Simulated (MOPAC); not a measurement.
# PM6 run of GeCl4 (germanium tetrachloride)

We compute a geometry optimisation of GeCl4 (germanium tetrachloride). 

The results are computed with MOPAC 23.2.5.

8 further runs of the same task are left out: 8 set aside as unsound or not needed.

### Step 1. The system as given

GeCl4 has 5 atoms, charge 0, and is taken as a singlet. As SMILES, `[Cl][Ge]([Cl])([Cl])[Cl]`. All atoms were displaced at random from a relaxed shape. The run starts from this shape.

Bond lengths: Cl1–Ge2 2.128 Å, Ge2–Cl3 2.114 Å, Ge2–Cl4 2.124 Å, Ge2–Cl5 2.128 Å. Angles: Cl1–Ge2–Cl3 109.5°, Cl1–Ge2–Cl4 109.2°, Cl1–Ge2–Cl5 109.1°, Cl3–Ge2–Cl4 110.8°, Cl3–Ge2–Cl5 109.0°, Cl4–Ge2–Cl5 109.2°.

### Step 2. A structure relaxation at PM6

File run.mop:

```
PM6 EF CYCLES=300 GRADIENTS DISP GNORM=0.05 MULLIK AUX(PRECISION=6) THREADS=1

[Cl][Ge]([Cl])([Cl])[Cl]
Cl -1.002408 1 -0.092230 1 1.865992 1
Ge -0.002065 1 -0.015643 1 -0.010926 1
Cl 1.649578 1 -1.334385 1 0.014210 1
Cl -1.365902 1 -0.545581 1 -1.550129 1
Cl 0.697122 1 1.965732 1 -0.348847 1
```

Launch:

```console
$ mopac run.mop
```

Q: Predict the results. Wanted: total energy at the end; dipole moment; HOMO energy; LUMO energy; HOMO–LUMO gap; heat of formation.

Answer, from the run:

Level: PM6.

| quantity | value |
| --- | --- |
| total energy at the end | -40.51428 Eh |
| dipole moment | 0.00 D |
| HOMO energy | -12.02 eV |
| LUMO energy | -2.17 eV |
| HOMO–LUMO gap | 9.85 eV |
| heat of formation | -120.6 kcal/mol |

What this shows: At the final geometry: Bond lengths: Cl1–Ge2 2.106 Å, Ge2–Cl3 2.106 Å, Ge2–Cl4 2.106 Å, Ge2–Cl5 2.106 Å. Angles: Cl1–Ge2–Cl3 109.5°, Cl1–Ge2–Cl4 109.5°, Cl1–Ge2–Cl5 109.5°, Cl3–Ge2–Cl4 109.5°, Cl3–Ge2–Cl5 109.5°, Cl4–Ge2–Cl5 109.5°. The optimisation took 17 steps and changed the energy by -0.012 eV. The measured heat of formation at 298 K is -118.5 kcal/mol (CRC Handbook of Chemistry and Physics); the method is off by -2.1 kcal/mol.

**Sources of the measured values.**

CRC Handbook of Chemistry and Physics quotes, for the gas at 298.15 K: heat of formation -118.5 kcal/mol.

Cost: the MOPAC run behind this (5 atoms in its input) took 0.1 s of wall time on one thread of Intel Xeon Platinum 8559C (Emerald Rapids). The host was shared with other jobs.
